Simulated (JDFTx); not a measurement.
# MoRh under changes of volume

One of the cells (15.015 Å³/atom); the others are scaled copies at fixed shape and fractional positions:

```xyz
2
Lattice="2.7954 0.0000 0.0000 -1.3977 2.4209 0.0000 0.0000 0.0000 4.4374" Properties=species:S:1:pos:R:3 pbc="T T T"
Rh    0.0000    1.6139    0.0000
Mo    0.0000    0.0000    2.2187
```

The cell comes from a database or a generator and needn't be the stable form of this composition.

* Program: JDFTx 1.7.0 (patched build)
* Functional: PBEsol
* Potentials or basis: PseudoDojo-SR-PBEsol-0.4.1-standard with smoothed tails
* Cutoff: 1197 eV
* Density cutoff: 9578 eV
* k mesh: 11 × 11 × 6
* Occupations: fermi-dirac, width 0.05 eV
* Spin: no spin polarisation

```csv
volume (Å³/atom),energy over the lowest point (meV/atom),pressure (GPa)
14.114,?,?
14.414,0.00,-1.9
14.715,8.80,-7.4
15.015,27.38,-12.3
15.315,54.64,-16.7
15.616,89.61,-20.5
15.916,131.39,-24.0
```

**Question.** What does the run at 14.114 Å³/atom give?

**Answer.** Energy over the lowest point 2.22 meV/atom; pressure 4.4 GPa.

Worked out: A Birch-Murnaghan fit of order 3 (a polynomial in V^(-2/3)) to the other rows has its minimum at 14.32 Å³/atom, just outside them, with B0 = V·E''(V) = 291 GPa and B' = 4.7 at fixed shape and positions, which overstates the stiffness. It gives 2.23 meV/atom at 14.114 Å³/atom, against the run's 2.22, and -dE/dV = 4.4 GPa, against 4.4.

Energies are extrapolated to zero smearing.

Cost: 7 timed runs behind this (PBEsol equation of state; inputs of 2 atoms) took 98 s to 2.9 min of wall time each (median 1.9 min), on one thread of AMD EPYC 7R43 (Zen 3). Launch command: `jdftx -c 1 -i MoRh.in -o MoRh.out`. The hosts were shared with other jobs, which can slow a run.
